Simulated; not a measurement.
**AlAsH (doublet): PBE, r2SCAN, PBE0, B3LYP, wB97M-V, B2PLYP, RPA-PBE over vertical spin and charge gaps, cc-pVTZ**

How well do these functionals follow the top wave-function level for AlAsH (doublet) over vertical spin and charge gaps?

Method: cc-pVTZ, all electrons in the functionals, frozen cores in the correlation of double hybrids and RPA; program: unnamed code, Gaussian basis.

The runs, in order: PBE, r2SCAN, PBE0, B3LYP, wB97M-V, B2PLYP, RPA-PBE, at charge 0, doublet; charge 0, quartet; charge 1, singlet; charge 1, triplet.

12 further runs of the same task are left out: 7 for a known fault of the program, 5 set aside as unsound or not needed.

## Step 1: What is computed

The geometry is a PBE0/def2-TZVP stationary point (not a proven minimum). No spin-orbit coupling is included. The filled d shell of As may be among the frozen orbitals whatever the setting's name suggests; the logs give the count.

3 atoms, charge 0, spin multiplicity 2.

Atoms are counted from 1 here; the program's logs count them from 0.

Bond lengths: Al1–As2 2.281 Å, As2–H3 1.561 Å. Angles: Al1–As2–H3 68.1°.

No dispersion term is added; wB97M-V holds VV10 nonlocal correlation. B3LYP takes the VWN-RPA correlation.

The geometry shown and the zero of energy belong to the point charge 0, doublet. The yardstick, UCCSDT(Q), and other wave-function levels (R restricted, U unrestricted, valence and pair active spaces) come from earlier runs.

## Step 2: PBE, charge 0, doublet

File in.yaml:

```yaml
crystal:
  periodic: [false, false, false]
  atoms:
    - {symbol: Al, position_ang: [0.000000, -0.010984, 1.677500]}
    - {symbol: As, position_ang: [0.000000, -0.015337, -0.603790]}
    - {symbol: H, position_ang: [0.000000, 1.434043, -0.024416]}
basis:
  gaussian: {orbitals: cc-pVTZ}
magnetization: {spin_polarized: true, initial_magnetization: 1}
hamiltonian: {xc: {name: PBE}}
output: {orbitals: {seedname: orbitals}}
```

Run with:

```bash
dft run in.yaml --threads 1 --pin off --events-out ev --progress --plain --max-ram 4096MiB --backend cpu
```

What it wrote, cut to the lines that bear on the results:

```text
Functional definition: PBE
  name "PBE"
  cite "Perdew, Burke & Ernzerhof, Phys. Rev. Lett. 77, 3865 (1996) doi:10.1103/PhysRevLett.77.3865"
  parent pbe
[...]
704 factors; their error is unknown
[...]
mean field -67441.87098702 eV, -2478.4430450309 hartree, gradient 1.6e-5 eV, S^2 0.755674; 4 other end points of the search recorded, 0 dependent functions left out
reference -67441.87101703 eV, -2478.4430461338 hartree; 24, 23 occupied and 67, 68 virtual orbitals, 704 factors
Total energy: -67441.87101703 eV, -2478.4430461338 hartree
```

It took 4.6 s on 1 thread of AMD EPYC 7R13, shared host.

From the report: ⟨S²⟩ of the determinant 0.756 (pure doublet: 0.75).

## Step 3: PBE, charge 0, quartet

Edit in.yaml of step 2 so:

```diff
@@ -8,3 +8,3 @@
   gaussian: {orbitals: cc-pVTZ}
-magnetization: {spin_polarized: true, initial_magnetization: 1}
+magnetization: {spin_polarized: true, initial_magnetization: 3}
 hamiltonian: {xc: {name: PBE}}
```

Same command.

What it wrote, cut to the lines that bear on the results:

```text
Functional definition: PBE
  name "PBE"
  cite "Perdew, Burke & Ernzerhof, Phys. Rev. Lett. 77, 3865 (1996) doi:10.1103/PhysRevLett.77.3865"
  parent pbe
[...]
704 factors; their error is unknown
[...]
mean field -67439.52768638 eV, -2478.3569303208 hartree, gradient 2.5e-6 eV, S^2 3.754156; 5 other end points of the search recorded, 0 dependent functions left out
reference -67439.52771905 eV, -2478.3569315214 hartree; 25, 22 occupied and 66, 69 virtual orbitals, 704 factors
Total energy: -67439.52771905 eV, -2478.3569315214 hartree
```

It took 9.5 s on 1 thread of AMD EPYC 7R13, shared host.

From the report: ⟨S²⟩ of the determinant 3.754 (pure quartet: 3.75).

From charge 0, doublet: +226.1 kJ/mol.

## Step 4: PBE, charge 1, singlet

Edit in.yaml of step 3 so:

```diff
@@ -8,3 +8,4 @@
   gaussian: {orbitals: cc-pVTZ}
-magnetization: {spin_polarized: true, initial_magnetization: 3}
+total_charge: 1
+magnetization: {spin_polarized: true, initial_magnetization: 0}
 hamiltonian: {xc: {name: PBE}}
```

Launched as before.

What it wrote, cut to the lines that bear on the results:

```text
Functional definition: PBE
  name "PBE"
  cite "Perdew, Burke & Ernzerhof, Phys. Rev. Lett. 77, 3865 (1996) doi:10.1103/PhysRevLett.77.3865"
  parent pbe
[...]
704 factors; their error is unknown
[...]
mean field -67433.90761214 eV, -2478.1503964019 hartree, gradient 3.4e-6 eV, S^2 1.007937; 7 other end points of the search recorded, 0 dependent functions left out
reference -67433.90764631 eV, -2478.1503976575 hartree; 23, 23 occupied and 68, 68 virtual orbitals, 704 factors
Total energy: -67433.90764631 eV, -2478.1503976575 hartree
```

Wall time 11 s (1 thread of AMD EPYC 7R13, shared host).

From the report: ⟨S²⟩ of the determinant 1.008 (pure singlet: 0.00). The determinant is far from a pure spin state, so its energy mixes those of several spin states (harmless only where they are near-degenerate, as at dissociation).

From charge 0, doublet: +768.3 kJ/mol.

## Step 5: PBE, charge 1, triplet

Edit in.yaml of step 4 so:

```diff
@@ -9,3 +9,3 @@
 total_charge: 1
-magnetization: {spin_polarized: true, initial_magnetization: 0}
+magnetization: {spin_polarized: true, initial_magnetization: 2}
 hamiltonian: {xc: {name: PBE}}
```

Launched as before.

What it wrote, cut to the lines that bear on the results:

```text
Functional definition: PBE
  name "PBE"
  cite "Perdew, Burke & Ernzerhof, Phys. Rev. Lett. 77, 3865 (1996) doi:10.1103/PhysRevLett.77.3865"
  parent pbe
[...]
704 factors; their error is unknown
[...]
mean field -67434.05145761 eV, -2478.1556826255 hartree, gradient 2.2e-5 eV, S^2 2.005456; 0 other end points of the search recorded, 0 dependent functions left out
reference -67434.05149323 eV, -2478.1556839343 hartree; 24, 22 occupied and 67, 69 virtual orbitals, 704 factors
Total energy: -67434.05149323 eV, -2478.1556839343 hartree
```

Run time: 1.8 s. Hardware: 1 thread of AMD EPYC 7R13, shared host.

From the report: ⟨S²⟩ of the determinant 2.005 (pure triplet: 2.00).

From charge 0, doublet: +754.5 kJ/mol.

## Step 6: r2SCAN, charge 0, doublet

Edit in.yaml of step 5 so:

```diff
@@ -8,5 +8,3 @@
   gaussian: {orbitals: cc-pVTZ}
-total_charge: 1
-magnetization: {spin_polarized: true, initial_magnetization: 2}
-hamiltonian: {xc: {name: PBE}}
-output: {orbitals: {seedname: orbitals}}
+magnetization: {spin_polarized: true, initial_magnetization: 1}
+hamiltonian: {xc: {name: r2SCAN}}
```

Same command.

What it wrote, cut to the lines that bear on the results:

```text
Functional definition: r2SCAN
  name "r2SCAN"
  cite "Furness, Kaplan, Ning, Perdew & Sun, J. Phys. Chem. Lett. 11, 8208 (2020) doi:10.1021/acs.jpclett.0c02405"
  cite "Furness, Kaplan, Ning, Perdew & Sun, J. Phys. Chem. Lett. 11, 9248 (2020) doi:10.1021/acs.jpclett.0c03077"
  parent r2scan
[...]
704 factors; their error is unknown
[...]
mean field -67453.66114473 eV, -2478.8763253353 hartree, gradient 1.4e-5 eV, S^2 0.763877; 6 other end points of the search recorded, 0 dependent functions left out
reference -67453.66115755 eV, -2478.8763258061 hartree; 24, 23 occupied and 67, 68 virtual orbitals, 704 factors
Total energy: -67453.66115755 eV, -2478.8763258061 hartree
```

Wall time 13 s (1 thread of AMD EPYC 7R13, shared host).

From the report: ⟨S²⟩ of the determinant 0.764 (pure doublet: 0.75).

## Step 7: r2SCAN, charge 0, quartet

Edit in.yaml of step 6 so:

```diff
@@ -8,3 +8,4 @@
   gaussian: {orbitals: cc-pVTZ}
-magnetization: {spin_polarized: true, initial_magnetization: 1}
+magnetization: {spin_polarized: true, initial_magnetization: 3}
 hamiltonian: {xc: {name: r2SCAN}}
+output: {forces: true}
```

The command is unchanged.

What it wrote:

```text
Functional definition: r2SCAN
  name "r2SCAN"
  cite "Furness, Kaplan, Ning, Perdew & Sun, J. Phys. Chem. Lett. 11, 8208 (2020) doi:10.1021/acs.jpclett.0c02405"
  cite "Furness, Kaplan, Ning, Perdew & Sun, J. Phys. Chem. Lett. 11, 9248 (2020) doi:10.1021/acs.jpclett.0c03077"
  parent r2scan
  parameter k0 = 0.174
  parameter k1 = 0.065
  parameter a1 = 4.9479
  exchange = r2scan_x(k0 = k0, k1 = k1, a1 = a1)
  correlation = r2scan_c
704 factors; their error is unknown
mean field evaluation 1: about -67450.4717 eV, gradient 1.0e1 eV
mean field evaluation 2: about -67450.2318 eV, gradient 1.1e1 eV
mean field evaluation 4: about -67451.4355 eV, gradient 1.2e0 eV
mean field evaluation 8: about -67451.4482 eV, gradient 4.4e-2 eV
mean field evaluation 16: about -67451.4348 eV, gradient 7.6e-5 eV
mean field evaluation 32: about -67451.4391 eV, gradient 1.6e-5 eV
mean field evaluation 64: about -67451.4348 eV, gradient 2.7e-6 eV
mean field -67451.43905139 eV, -2478.7946649110 hartree, gradient 1.8e-8 eV, S^2 3.759807; 7 other end points of the search recorded, 0 dependent functions left out
the calculation of the forces begins
reference -67451.43906458 eV, -2478.7946653957 hartree; 25, 22 occupied and 66, 69 virtual orbitals, 704 factors
Total energy: -67451.43906458 eV, -2478.7946653957 hartree
Atom 0 at     0.000000    -0.010984     1.677500 Å, force    -0.000000    -0.251633     2.600370 eV/Å
Atom 1 at     0.000000    -0.015337    -0.603790 Å, force     0.000000     0.292431    -2.180187 eV/Å
Atom 2 at     0.000000     1.434043    -0.024416 Å, force    -0.000000    -0.040798    -0.420183 eV/Å
Dipole moment:     0.007833     0.029869    -0.099735 e Å
```

Wall time 43 s (1 thread of AMD EPYC 7R13, shared host).

From the report: ⟨S²⟩ of the determinant 3.760 (pure quartet: 3.75).

From charge 0, doublet: +214.4 kJ/mol.

## Step 8: r2SCAN, charge 1, singlet

Edit in.yaml of step 7 so:

```diff
@@ -8,4 +8,4 @@
   gaussian: {orbitals: cc-pVTZ}
-magnetization: {spin_polarized: true, initial_magnetization: 3}
+total_charge: 1
+magnetization: {spin_polarized: true, initial_magnetization: 0}
 hamiltonian: {xc: {name: r2SCAN}}
-output: {forces: true}
```

Same command.

What it wrote, cut to the lines that bear on the results:

```text
Functional definition: r2SCAN
  name "r2SCAN"
  cite "Furness, Kaplan, Ning, Perdew & Sun, J. Phys. Chem. Lett. 11, 8208 (2020) doi:10.1021/acs.jpclett.0c02405"
  cite "Furness, Kaplan, Ning, Perdew & Sun, J. Phys. Chem. Lett. 11, 9248 (2020) doi:10.1021/acs.jpclett.0c03077"
  parent r2scan
[...]
704 factors; their error is unknown
[...]
mean field -67445.74583591 eV, -2478.5854431010 hartree, gradient 7.3e-6 eV, S^2 1.018209; 6 other end points of the search recorded, 0 dependent functions left out
reference -67445.74585025 eV, -2478.5854436283 hartree; 23, 23 occupied and 68, 68 virtual orbitals, 704 factors
Total energy: -67445.74585025 eV, -2478.5854436283 hartree
```

It took 21 s on 1 thread of AMD EPYC 7R13, shared host.

From the report: ⟨S²⟩ of the determinant 1.018 (pure singlet: 0.00). The determinant is far from a pure spin state, so its energy mixes those of several spin states (harmless only where they are near-degenerate, as at dissociation).

From charge 0, doublet: +763.7 kJ/mol.

## Step 9: r2SCAN, charge 1, triplet

Edit in.yaml of step 8 so:

```diff
@@ -9,3 +9,3 @@
 total_charge: 1
-magnetization: {spin_polarized: true, initial_magnetization: 0}
+magnetization: {spin_polarized: true, initial_magnetization: 2}
 hamiltonian: {xc: {name: r2SCAN}}
```

Same command.

What it wrote, cut to the lines that bear on the results:

```text
Functional definition: r2SCAN
  name "r2SCAN"
  cite "Furness, Kaplan, Ning, Perdew & Sun, J. Phys. Chem. Lett. 11, 8208 (2020) doi:10.1021/acs.jpclett.0c02405"
  cite "Furness, Kaplan, Ning, Perdew & Sun, J. Phys. Chem. Lett. 11, 9248 (2020) doi:10.1021/acs.jpclett.0c03077"
  parent r2scan
[...]
704 factors; their error is unknown
[...]
mean field -67445.85860300 eV, -2478.5895872155 hartree, gradient 4.4e-5 eV, S^2 2.012790; 0 other end points of the search recorded, 0 dependent functions left out
reference -67445.85861730 eV, -2478.5895877407 hartree; 24, 22 occupied and 67, 69 virtual orbitals, 704 factors
Total energy: -67445.85861730 eV, -2478.5895877407 hartree
```

Wall time 4.8 s (1 thread of AMD EPYC 7R13, shared host).

From the report: ⟨S²⟩ of the determinant 2.013 (pure triplet: 2.00).

From charge 0, doublet: +752.8 kJ/mol.

## Step 10: PBE0, charge 0, doublet

Edit in.yaml of step 9 so:

```diff
@@ -8,4 +8,4 @@
   gaussian: {orbitals: cc-pVTZ}
-total_charge: 1
-magnetization: {spin_polarized: true, initial_magnetization: 2}
-hamiltonian: {xc: {name: r2SCAN}}
+magnetization: {spin_polarized: true, initial_magnetization: 1}
+hamiltonian: {xc: {name: PBE0}}
+output: {orbitals: {seedname: orbitals}}
```

Launched as before.

What it wrote, cut to the lines that bear on the results:

```text
Functional definition: PBE0
  name "PBE0"
  cite "Adamo & Barone, J. Chem. Phys. 110, 6158 (1999) doi:10.1063/1.478522"
  cite "Perdew, Burke & Ernzerhof, Phys. Rev. Lett. 77, 3865 (1996) doi:10.1103/PhysRevLett.77.3865"
  parent pbe
[...]
769 factors; their error is unknown
[...]
mean field -67444.16968806 eV, -2478.5275207361 hartree, gradient 1.1e-5 eV, S^2 0.761215; 1 other end points of the search recorded, 0 dependent functions left out
reference -67444.16971072 eV, -2478.5275215687 hartree; 24, 23 occupied and 67, 68 virtual orbitals, 769 factors
Total energy: -67444.16971072 eV, -2478.5275215687 hartree
```

Wall time 5.5 s (1 thread of AMD EPYC 7R13, shared host).

From the report: ⟨S²⟩ of the determinant 0.761 (pure doublet: 0.75).

## Step 11: PBE0, charge 0, quartet

Edit in.yaml of step 10 so:

```diff
@@ -8,4 +8,4 @@
   gaussian: {orbitals: cc-pVTZ}
-magnetization: {spin_polarized: true, initial_magnetization: 1}
+magnetization: {spin_polarized: true, initial_magnetization: 3}
 hamiltonian: {xc: {name: PBE0}}
-output: {orbitals: {seedname: orbitals}}
+output: {forces: true, orbitals: {seedname: orbitals}}
```

Launched as before.

What it wrote, cut to the lines that bear on the results:

```text
Functional definition: PBE0
  name "PBE0"
  cite "Adamo & Barone, J. Chem. Phys. 110, 6158 (1999) doi:10.1063/1.478522"
  cite "Perdew, Burke & Ernzerhof, Phys. Rev. Lett. 77, 3865 (1996) doi:10.1103/PhysRevLett.77.3865"
  parent pbe
[...]
769 factors; their error is unknown
[...]
mean field -67441.93619581 eV, -2478.4454414098 hartree, gradient 1.7e-8 eV, S^2 3.758014; 7 other end points of the search recorded, 0 dependent functions left out
[...]
reference -67441.93622049 eV, -2478.4454423167 hartree; 25, 22 occupied and 66, 69 virtual orbitals, 769 factors
Total energy: -67441.93622049 eV, -2478.4454423167 hartree
Atom 0 at     0.000000    -0.010984     1.677500 Å, force    -0.000000    -0.244327     2.636373 eV/Å
Atom 1 at     0.000000    -0.015337    -0.603790 Å, force    -0.000000     0.239895    -2.245662 eV/Å
Atom 2 at     0.000000     1.434043    -0.024416 Å, force     0.000000     0.004432    -0.390711 eV/Å
Dipole moment:    -0.008296     0.019779    -0.121411 e Å
```

It took 24 s on 1 thread of AMD EPYC 7R13, shared host; peak memory 0.3 GiB.

From the report: ⟨S²⟩ of the determinant 3.758 (pure quartet: 3.75).

From charge 0, doublet: +215.5 kJ/mol.

(Continued in part 2 of 3.)
